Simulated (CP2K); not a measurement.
# A workflow on C8H16 (SMILES C[C@@H]1CCC[C@@H](C)C1), part 3 of 3

CP2K 2026.2. Earlier steps stand in the parts before.

## (5) Energy and gradient at AM1 (run 4)

Contents of molecule.xyz:

```xyz
24

C      9.067040     6.872764     7.829304
C      9.132492     7.977548     8.862778
C      7.753120     8.461851     9.290745
C      7.021558     9.221504     8.205421
C      7.776347    10.456001     7.758716
C      9.017180    10.159129     7.029938
C      9.984823    11.223083     6.761211
C     10.039072     9.072034     8.503820
H      8.495994     6.003704     8.241291
H      8.549604     7.216514     6.901137
H     10.092901     6.521901     7.559301
H      9.623648     7.530490     9.799940
H      7.856894     9.112533    10.200118
H      7.137738     7.568768     9.585244
H      6.828196     8.550383     7.326603
H      6.019567     9.539042     8.605475
H      7.119244    11.044953     7.041759
H      7.965066    11.138834     8.633853
H      9.023539     9.270125     6.361847
H     11.007046    10.821944     6.537260
H     10.055008    11.968524     7.593857
H      9.645896    11.780121     5.837178
H     10.915379     8.850096     7.869635
H     10.108506     9.942910     9.179734
```

Contents of run.inp:

```
&FORCE_EVAL
    METHOD Quickstep
    &DFT
        CHARGE 0
        MULTIPLICITY 1
        # Quickstep
        &QS
            METHOD AM1
            EPS_DEFAULT 1.0E-10
            &SE
                &COULOMB
                    CUTOFF [angstrom] 50
                    RC_RANGE [angstrom] 0
                &END COULOMB
                &EXCHANGE
                    CUTOFF [angstrom] 50
                    RC_RANGE [angstrom] 0
                &END EXCHANGE
            &END SE
        &END QS
        # cluster boundary conditions
        &POISSON
            PERIODIC NONE
            POISSON_SOLVER ANALYTIC
        &END POISSON
        # self-consistent field
        &SCF
            SCF_GUESS ATOMIC
            EPS_SCF 1.0E-06
            MAX_SCF 150
            ADDED_MOS 8
            &DIAGONALIZATION
                ALGORITHM STANDARD
            &END DIAGONALIZATION
            &MIXING
                METHOD DIRECT_P_MIXING
                ALPHA 0.4
            &END MIXING
        &END SCF
        # extra output
        &PRINT
            &MOMENTS
                PERIODIC F
                REFERENCE COM
                MAX_MOMENT 1
            &END MOMENTS
            &MO ON
                ENERGIES T
                OCCUPATION_NUMBERS T
                NDIGITS 6
                &EACH
                    QS_SCF 0
                &END EACH
                ADD_LAST NUMERIC
            &END MO
            &HIRSHFELD OFF
            &END HIRSHFELD
        &END PRINT
    &END DFT
    # structure
    &SUBSYS
        # vacuum box
        &CELL
            ABC [angstrom] 17 18 16.4
            PERIODIC NONE
        &END CELL
        &TOPOLOGY
            COORD_FILE_NAME molecule.xyz
            COORD_FILE_FORMAT XYZ
            &CENTER_COORDINATES
            &END CENTER_COORDINATES
        &END TOPOLOGY
    &END SUBSYS
    # extra output
    &PRINT
        &FORCES ON
        &END FORCES
    &END PRINT
&END FORCE_EVAL

&GLOBAL
    PROJECT run
    RUN_TYPE ENERGY_FORCE
    PRINT_LEVEL MEDIUM
&END GLOBAL
```

Launch:

```
$ OMP_NUM_THREADS=1 cp2k.psmp -i run.inp -o run.out
```

The log of the run, cut to the lines that bear on the results:

```text
CP2K| version string:                                       CP2K version 2026.2
[...]
 GLOBAL| Method name                                                        CP2K
[...]
 GLOBAL| Run type                                                   ENERGY_FORCE
[...]
                             - Atoms:                                         24
[...]
                             - Spherical basis functions:                     48
[...]
 Number of electrons:                                                         48
[...]
  *** SCF run converged in    15 steps ***
  Core-core repulsion energy [eV]:                           5485.91910706575709
  Core Hamiltonian energy [eV]:                             -1871.35567464879136
  Two-electron integral energy [eV]:                        -9717.47338512832357
  Electronic energy [eV]:                                   -6730.09236721295383
  Total energy [eV]:                                        -1244.17326014719629
  Atomic reference energy [eV]:                              1244.30281557186549
  Heat of formation [kcal/mol]:                                 2.98761930417394
[...]
 ENERGY| Total FORCE_EVAL ( QS ) energy [hartree]            -45.722527994379732
[...]
```

It took 0.48 s on 1 thread of Arm Neoverse N1, shared host; peak memory 0.14 GiB.

## (6) Outcome

The summary covers parts 1 to 3.

| quantity | value |
| --- | --- |
| run 1, AM1: total energy at the end | -45.80296 Eh |
| run 1, AM1: dipole moment | 0.01 D |
| run 1, AM1: heat of formation | -47.5 kcal/mol |
| doublet cation, run 2: total energy | -45.42337 Eh |
| doublet cation, run 2: HOMO energy (highest over α and β) | -15.72 eV |
| doublet cation, run 2: LUMO energy (lowest over α and β) | -9.97 eV |
| doublet cation, run 2: heat of formation at this unrelaxed shape | 190.7 kcal/mol |
| doublet cation, run 2: largest force on an atom | 3.442 eV/Å |
| doublet cation, run 3: total energy at the end | -45.43908 Eh |
| doublet cation, run 3: heat of formation | 180.9 kcal/mol |
| run 4, AM1: total energy | -45.72253 Eh |
| run 4, AM1: dipole moment | 0.07 D |
| run 4, AM1: HOMO energy | -8.27 eV |
| run 4, AM1: LUMO energy | 1.25 eV |
| run 4, AM1: HOMO–LUMO gap | 9.52 eV |
| run 4, AM1: heat of formation at this unrelaxed shape | 3.0 kcal/mol |
| run 4, AM1: largest force on an atom | 5.093 eV/Å |
| adiabatic ionisation energy (to the doublet cation, no zero-point term) | 9.902 eV |

What this shows: The adiabatic ionisation energy (to the doublet cation, no zero-point term) is 9.90 eV (228 kcal/mol). The largest force (run 4, AM1) is 5.09 eV/Å: the shape isn't a stationary point for this species at this level. The second species lost a bond as it relaxed, so this leads to another structure. The optimisation (run 1, AM1) took 16 steps. The measured heat of formation at 298 K is -42.2 kcal/mol (CRC Handbook of Chemistry and Physics); the method is off by -5.3 kcal/mol. The optimisation (doublet cation, run 3) took 48 steps.
